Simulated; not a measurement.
# CuPd: one atom moved over a plane

Aim: for CuPd, map the energy of atom 1 (Cu) over a plane.

Computed with an electronic-structure code (DFT PBE, scalar-relativistic, plane waves, PAW, unless a step's input says otherwise).

1 further run of the same task is left out (it didn't finish).

### 1 The structure to begin with

The structure is cubic, space group Pm-3m (No. 221). Conventional cell: a = 2.988 Å, b = 2.988 Å, c = 2.988 Å, α = 90.00°, β = 90.00°, γ = 90.00°. Around Cu (site symmetry m-3m) lie 8 Pd at 2.59 Å. Pd (site symmetry m-3m) is surrounded by 8 Cu at 2.59 Å.

Coordinates:

```xyz
2
Lattice="2.9880 0.0000 0.0000 0.0000 2.9880 0.0000 0.0000 0.0000 2.9880" Properties=species:S:1:pos:R:3 pbc="T T T"
Cu    0.0000    0.0000    0.0000
Pd    1.4940    1.4940    1.4940
```

No relaxation comes first: the listed cell is the starting point.

### 2 The undisturbed cell

The input, input.yaml:

```yaml
crystal:
  lattice:
    - [2.988, 0.0, 0.0]
    - [0.0, 2.988, 0.0]
    - [0.0, 0.0, 2.988]
  atoms:
    - { symbol: Cu, position: [0.0, 0.0, 0.0] }
    - { symbol: Pd, position: [0.5, 0.5, 0.5] }
basis:
  ecutwfc: 420
kpoints:
  mp_grid: { grid: [16, 16, 16] }
hamiltonian:
  xc: pbe
scf:
  occupations: { method: gaussian, width: 0.15 }
output:
  forces: true
  stress: true
  eigenvalues: true
```

The program printed, shortened:

```text
Warning: RAYON_NUM_THREADS=1 ignored (pool sized by the plan → 1); use --threads N
[...]
Pseudopotentials: kind: paw
Pseudopotential: Cu, paw, valence charge 19, recommended cutoff 420 eV (normal), Cu.paw
Pseudopotential: Pd, paw, valence charge 18, recommended cutoff 420 eV (normal), Pd.paw
Functional definition: PBE
[...]
Crystal: 2 atoms, lattice volume = 26.677 Å³
Basis set: ecut = 420 eV, 485 PW (Γ), exchange–correlation on 40×40×40 points (8 copies of the dense FFT grid, shifted against one another)
Bands: 23, of which v1, the nominal top of the filled ones, is band 19 counted from 1 (18 counted from 0)
Symmetry: 48 space group operations
Space group: Pm-3m (ITA 221), of the structure as read, at distance tolerance 3.0e-5 Å
k-points: 165 of 4096
[...]
SCF iter   1: F=—  HF=-13598.255656 eV  |F-HF|=—  |Δ(HF+E_count)|=         —  Δρ=3.81e-3  dr2=3.77e-3  ethr=1.77e-3  ⟨swp⟩=5.1  Hψ=15483  notcnv=0
[...]
SCF iter   6: F=-13598.255304 eV  HF=-13598.255304 eV  |F-HF|=2.38e-9  |Δ(HF+E_count)|=   3.79e-8  Δρ=3.16e-6  dr2=1.43e-9  ethr=5.61e-11  ⟨swp⟩=2.9  Hψ=13566  notcnv=0
[...]
SCF converged after 6 iterations
Free energy (F): -13598.255304 eV
[...]
E sigma→0 (E₀):  -13598.247632 eV
Entropy (-TS):   -0.015344 eV (-7.672 meV/atom)
Fermi energy:    17.976515 eV
[...]
--- Forces (eV/Å), atoms counted from 1 ---
  atom   1  Cu    -0.00000000     0.00000000     0.00000000
  atom   2  Pd     0.00000000    -0.00000000     0.00000000
[...]
--- Stress (GPa, compression-positive) ---
        4.380084       0.000000       0.000000
        0.000000       4.380084       0.000000
        0.000000       0.000000       4.380084
  P = ⅓ Tr σ = 4.3801 GPa (43.801 kbar)
--- Band table (eV; the first three rows and the last of 165) ---
  k-point 0: bands = ["-93.7359", "-65.8067", "-51.1121", "-51.1121", "-51.1121", "-31.5027", "-31.5027", "-31.5027", "10.1972", "13.4645", "13.4645", "15.5552", "15.5552", "15.5552", "16.8761", "16.8761", "17.8467", "17.8467", "17.8467", "26.9202", "26.9202", "26.9202", "33.9592"]
[...]
```

Run time: 4.9 s. Hardware: 1 thread of an Arm CPU, shared host; peak memory 0.38 GiB.

The reference gives a free energy of -13598.2553 eV, pressure 4.38 GPa, largest force 0.000 eV/Å and gap on the mesh none (metal).

### 3 Next: one atom moved over a plane

Atom 1 (Cu) is moved by p along (0.000, 1.000, 0.000) and q along (0.000, 0.000, 1.000) (Å), all else fixed; its images in the other cells move with it. Points alike by symmetry are run once.

### 4 At p = -0.300, q = -0.300

input.yaml, as its differences from that of step 2:

```diff
@@ -6,3 +6,3 @@
   atoms:
-    - { symbol: Cu, position: [0.0, 0.0, 0.0] }
+    - { symbol: Cu, position: [0.0, -0.1004016064, -0.1004016064] }
     - { symbol: Pd, position: [0.5, 0.5, 0.5] }
```

The program printed, shortened:

```text
Warning: RAYON_NUM_THREADS=1 ignored (pool sized by the plan → 1); use --threads N
[...]
Pseudopotentials: kind: paw
Pseudopotential: Cu, paw, valence charge 19, recommended cutoff 420 eV (normal), Cu.paw
Pseudopotential: Pd, paw, valence charge 18, recommended cutoff 420 eV (normal), Pd.paw
Functional definition: PBE
[...]
Crystal: 2 atoms, lattice volume = 26.677 Å³
Basis set: ecut = 420 eV, 485 PW (Γ), exchange–correlation on 40×40×40 points (8 copies of the dense FFT grid, shifted against one another)
Bands: 23, of which v1, the nominal top of the filled ones, is band 19 counted from 1 (18 counted from 0)
Symmetry: 4 space group operations
Space group: Amm2 (ITA 38), of the structure as read, at distance tolerance 3.0e-5 Å
k-points: 657 of 4096 (time reversal used)
[...]
SCF iter   1: F=—  HF=-13597.527859 eV  |F-HF|=—  |Δ(HF+E_count)|=         —  Δρ=4.22e-3  dr2=4.60e-3  ethr=1.77e-3  ⟨swp⟩=5.1  Hψ=61519  notcnv=0
[...]
SCF iter   6: F=-13597.527585 eV  HF=-13597.527585 eV  |F-HF|=2.34e-9  |Δ(HF+E_count)|=   4.84e-8  Δρ=5.53e-6  dr2=5.75e-9  ethr=2.10e-10  ⟨swp⟩=3.9  Hψ=56374  notcnv=0
[...]
SCF converged after 6 iterations
Free energy (F): -13597.527585 eV
[...]
E sigma→0 (E₀):  -13597.521105 eV
Entropy (-TS):   -0.012960 eV (-6.480 meV/atom)
Fermi energy:    18.160011 eV
[...]
--- Forces (eV/Å), atoms counted from 1 ---
  atom   1  Cu     0.00000000     2.78775482     2.78775482
  atom   2  Pd     0.00000000    -2.78768684    -2.78768684
[...]
--- Stress (GPa, compression-positive) ---
       26.527172      -0.000000      -0.000000
       -0.000000      15.202482      12.811320
       -0.000000      12.811320      15.202482
  P = ⅓ Tr σ = 18.9774 GPa (189.774 kbar)
--- Band table (eV; the first three rows and the last of 657) ---
  k-point 0: bands = ["-93.8040", "-65.8420", "-51.2151", "-51.2094", "-51.1348", "-31.5882", "-31.5781", "-31.4935", "10.2425", "13.1495", "13.4993", "14.8594", "15.6038", "15.8298", "16.4617", "16.9469", "17.3660", "17.5676", "18.1982", "27.0357", "27.6759", "27.6851", "33.4199"]
[...]
```

Wall time 34 s (1 thread of an Arm CPU, shared host); peak memory 0.66 GiB.

### 5 Point p = -0.300, q = 0.000

input.yaml, as its differences from that of step 4:

```diff
@@ -6,3 +6,3 @@
   atoms:
-    - { symbol: Cu, position: [0.0, -0.1004016064, -0.1004016064] }
+    - { symbol: Cu, position: [0.0, -0.1004016064, 0.0] }
     - { symbol: Pd, position: [0.5, 0.5, 0.5] }
```

The program printed, shortened:

```text
[...]
SCF converged after 6 iterations
Free energy (F): -13597.946191 eV
[...]
E sigma→0 (E₀):  -13597.939482 eV
Entropy (-TS):   -0.013418 eV (-6.709 meV/atom)
Fermi energy:    18.065902 eV
[...]
--- Forces (eV/Å), atoms counted from 1 ---
  atom   1  Cu     0.00000000     2.05651463     0.00000000
  atom   2  Pd    -0.00000000    -2.05646335     0.00000000
[...]
--- Stress (GPa, compression-positive) ---
       13.740650       0.000000       0.000000
        0.000000       5.422544       0.000000
        0.000000       0.000000      13.740650
  P = ⅓ Tr σ = 10.9679 GPa (109.679 kbar)
--- Band table (eV; the first three rows and the last of 405) ---
  k-point 0: bands = ["-93.7630", "-65.8207", "-51.1478", "-51.1478", "-51.1299", "-31.5355", "-31.5355", "-31.5003", "10.2167", "13.2535", "13.5704", "15.2560", "15.6483", "15.6483", "16.5459", "16.9945", "17.6462", "17.6462", "18.0016", "26.9745", "26.9745", "27.6233", "33.4160"]
[...]
```

Run time: 21 s. Hardware: 1 thread of an Arm CPU, shared host; peak memory 0.53 GiB.

### 6 Point p = -0.300, q = -0.150

input.yaml, as its differences from that of step 5:

```diff
@@ -6,3 +6,3 @@
   atoms:
-    - { symbol: Cu, position: [0.0, -0.1004016064, 0.0] }
+    - { symbol: Cu, position: [0.0, -0.1004016064, -0.0502008032] }
     - { symbol: Pd, position: [0.5, 0.5, 0.5] }
```

The program printed, shortened:

```text
Warning: RAYON_NUM_THREADS=1 ignored (pool sized by the plan → 1); use --threads N
[...]
Pseudopotentials: kind: paw
Pseudopotential: Cu, paw, valence charge 19, recommended cutoff 420 eV (normal), Cu.paw
Pseudopotential: Pd, paw, valence charge 18, recommended cutoff 420 eV (normal), Pd.paw
Functional definition: PBE
[...]
Crystal: 2 atoms, lattice volume = 26.677 Å³
Basis set: ecut = 420 eV, 485 PW (Γ), exchange–correlation on 40×40×40 points (8 copies of the dense FFT grid, shifted against one another)
Bands: 23, of which v1, the nominal top of the filled ones, is band 19 counted from 1 (18 counted from 0)
Symmetry: 2 space group operations
Space group: Pm (ITA 6), of the structure as read, at distance tolerance 3.0e-5 Å
k-points: 1170 of 4096 (time reversal used)
[...]
SCF iter   1: F=—  HF=-13597.841697 eV  |F-HF|=—  |Δ(HF+E_count)|=         —  Δρ=4.29e-3  dr2=4.91e-3  ethr=1.77e-3  ⟨swp⟩=5.0  Hψ=109480  notcnv=0
[...]
SCF iter   6: F=-13597.841250 eV  HF=-13597.841250 eV  |F-HF|=5.51e-10  |Δ(HF+E_count)|=   4.75e-8  Δρ=4.97e-6  dr2=3.48e-9  ethr=1.39e-10  ⟨swp⟩=3.4  Hψ=96685  notcnv=0
[...]
SCF converged after 6 iterations
Free energy (F): -13597.841250 eV
[...]
E sigma→0 (E₀):  -13597.834757 eV
Entropy (-TS):   -0.012987 eV (-6.493 meV/atom)
Fermi energy:    18.085749 eV
[...]
--- Forces (eV/Å), atoms counted from 1 ---
  atom   1  Cu     0.00000000     2.23857301     1.39577752
  atom   2  Pd     0.00000000    -2.23852252    -1.39573873
[...]
--- Stress (GPa, compression-positive) ---
       16.938206       0.000000       0.000000
        0.000000       7.865672       6.427144
        0.000000       6.427144      14.196270
  P = ⅓ Tr σ = 13.0000 GPa (130.000 kbar)
--- Band table (eV; the first three rows and the last of 1170) ---
  k-point 0: bands = ["-93.7723", "-65.8248", "-51.1696", "-51.1636", "-51.1231", "-31.5487", "-31.5467", "-31.4947", "10.2236", "13.2430", "13.5350", "15.1361", "15.6368", "15.7132", "16.5510", "16.9579", "17.5660", "17.6282", "18.0616", "26.9905", "27.1566", "27.6383", "33.4211"]
[...]
```

Wall time 60 s (1 thread of an Arm CPU, shared host); peak memory 0.93 GiB.

### 7 p = -0.150, q = 0.000

input.yaml, as its differences from that of step 6:

```diff
@@ -6,3 +6,3 @@
   atoms:
-    - { symbol: Cu, position: [0.0, -0.1004016064, -0.0502008032] }
+    - { symbol: Cu, position: [0.0, -0.0502008032, 0.0] }
     - { symbol: Pd, position: [0.5, 0.5, 0.5] }
```

The program printed, shortened:

```text
Warning: RAYON_NUM_THREADS=1 ignored (pool sized by the plan → 1); use --threads N
[...]
Pseudopotentials: kind: paw
Pseudopotential: Cu, paw, valence charge 19, recommended cutoff 420 eV (normal), Cu.paw
Pseudopotential: Pd, paw, valence charge 18, recommended cutoff 420 eV (normal), Pd.paw
Functional definition: PBE
[...]
Crystal: 2 atoms, lattice volume = 26.677 Å³
Basis set: ecut = 420 eV, 485 PW (Γ), exchange–correlation on 40×40×40 points (8 copies of the dense FFT grid, shifted against one another)
Bands: 23, of which v1, the nominal top of the filled ones, is band 19 counted from 1 (18 counted from 0)
Symmetry: 8 space group operations
Space group: P4mm (ITA 99), of the structure as read, at distance tolerance 3.0e-5 Å
k-points: 405 of 4096 (time reversal used)
[...]
SCF iter   1: F=—  HF=-13598.177956 eV  |F-HF|=—  |Δ(HF+E_count)|=         —  Δρ=4.04e-3  dr2=4.32e-3  ethr=1.77e-3  ⟨swp⟩=5.1  Hψ=37959  notcnv=0
[...]
SCF iter   6: F=-13598.177516 eV  HF=-13598.177516 eV  |F-HF|=4.40e-9  |Δ(HF+E_count)|=   4.45e-8  Δρ=5.00e-6  dr2=4.27e-9  ethr=6.74e-11  ⟨swp⟩=3.1  Hψ=31530  notcnv=0
[...]
SCF converged after 6 iterations
Free energy (F): -13598.177516 eV
[...]
E sigma→0 (E₀):  -13598.170317 eV
Entropy (-TS):   -0.014399 eV (-7.200 meV/atom)
Fermi energy:    17.990547 eV
[...]
--- Forces (eV/Å), atoms counted from 1 ---
  atom   1  Cu     0.00000000     1.03171826     0.00000000
  atom   2  Pd    -0.00000000    -1.03165875     0.00000000
[...]
--- Stress (GPa, compression-positive) ---
        6.743467       0.000000       0.000000
       -0.000000       4.693726       0.000000
        0.000000       0.000000       6.743467
  P = ⅓ Tr σ = 6.0602 GPa (60.602 kbar)
--- Band table (eV; the first three rows and the last of 405) ---
  k-point 0: bands = ["-93.7423", "-65.8083", "-51.1218", "-51.1218", "-51.1138", "-31.5099", "-31.5099", "-31.4989", "10.2025", "13.4108", "13.4910", "15.4789", "15.5789", "15.5789", "16.7921", "16.9053", "17.7982", "17.7982", "17.8846", "26.9344", "26.9344", "27.1019", "33.8541"]
[...]
```

Run time: 21 s. Hardware: 1 thread of an Arm CPU, shared host; peak memory 0.53 GiB.

### 8 p = -0.150, q = -0.150

input.yaml, as its differences from that of step 7:

```diff
@@ -6,3 +6,3 @@
   atoms:
-    - { symbol: Cu, position: [0.0, -0.0502008032, 0.0] }
+    - { symbol: Cu, position: [0.0, -0.0502008032, -0.0502008032] }
     - { symbol: Pd, position: [0.5, 0.5, 0.5] }
```

The program printed, shortened:

```text
[...]
SCF converged after 6 iterations
Free energy (F): -13598.093001 eV
[...]
E sigma→0 (E₀):  -13598.086186 eV
Entropy (-TS):   -0.013630 eV (-6.815 meV/atom)
Fermi energy:    18.007074 eV
[...]
--- Forces (eV/Å), atoms counted from 1 ---
  atom   1  Cu     0.00000000     1.12184166     1.12184166
  atom   2  Pd     0.00000000    -1.12179209    -1.12179209
[...]
--- Stress (GPa, compression-positive) ---
        9.308643      -0.000000      -0.000000
       -0.000000       7.086719       3.212359
       -0.000000       3.212359       7.086719
  P = ⅓ Tr σ = 7.8274 GPa (78.274 kbar)
--- Band table (eV; the first three rows and the last of 657) ---
  k-point 0: bands = ["-93.7490", "-65.8106", "-51.1370", "-51.1330", "-51.1101", "-31.5192", "-31.5189", "-31.4936", "10.2082", "13.3935", "13.4763", "15.3749", "15.5945", "15.6298", "16.7667", "16.8821", "17.7314", "17.7575", "17.9385", "26.9490", "27.1086", "27.1239", "33.8207"]
[...]
```

Run time: 34 s. Hardware: 1 thread of an Arm CPU, shared host; peak memory 0.66 GiB.

### 9 The scan collected

Energy above the undisturbed cell in eV/cell; points alike by symmetry are filled in, and a dash was not computed:

```csv
p \ q,-0.300,-0.150,0.000,0.150,0.300
-0.300,0.728,0.414,0.309,0.414,0.728
-0.150,0.414,0.162,0.078,0.162,0.414
0.000,0.309,0.078,0.000,0.078,0.309
0.150,0.414,0.162,0.078,0.162,0.414
0.300,0.728,0.414,0.309,0.414,0.728
```

Pressure in GPa:

| p \ q | -0.300 | -0.150 | 0.000 | 0.150 | 0.300 |
| --- | --- | --- | --- | --- | --- |
| -0.300 | 19.0 | 13.0 | 11.0 | 13.0 | 19.0 |
| -0.150 | 13.0 | 7.8 | 6.1 | 7.8 | 13.0 |
| 0.000 | 11.0 | 6.1 | 4.4 | 6.1 | 11.0 |
| 0.150 | 13.0 | 7.8 | 6.1 | 7.8 | 13.0 |
| 0.300 | 19.0 | 13.0 | 11.0 | 13.0 | 19.0 |

### 10 What came out

```
                         quantity                                       value
                    highest point  0.728 eV/cell at (p, q) = (-0.300, -0.300)
lowest point away from the origin            0.078 eV/cell at (-0.150, 0.000)
```

In words: The undisturbed cell is the lowest computed point. Read as harmonic, the points at ±0.150 Å give force constants of 6.91 eV/Å² along p and 6.91 eV/Å² along q, so the site is nearly isotropic in this plane.
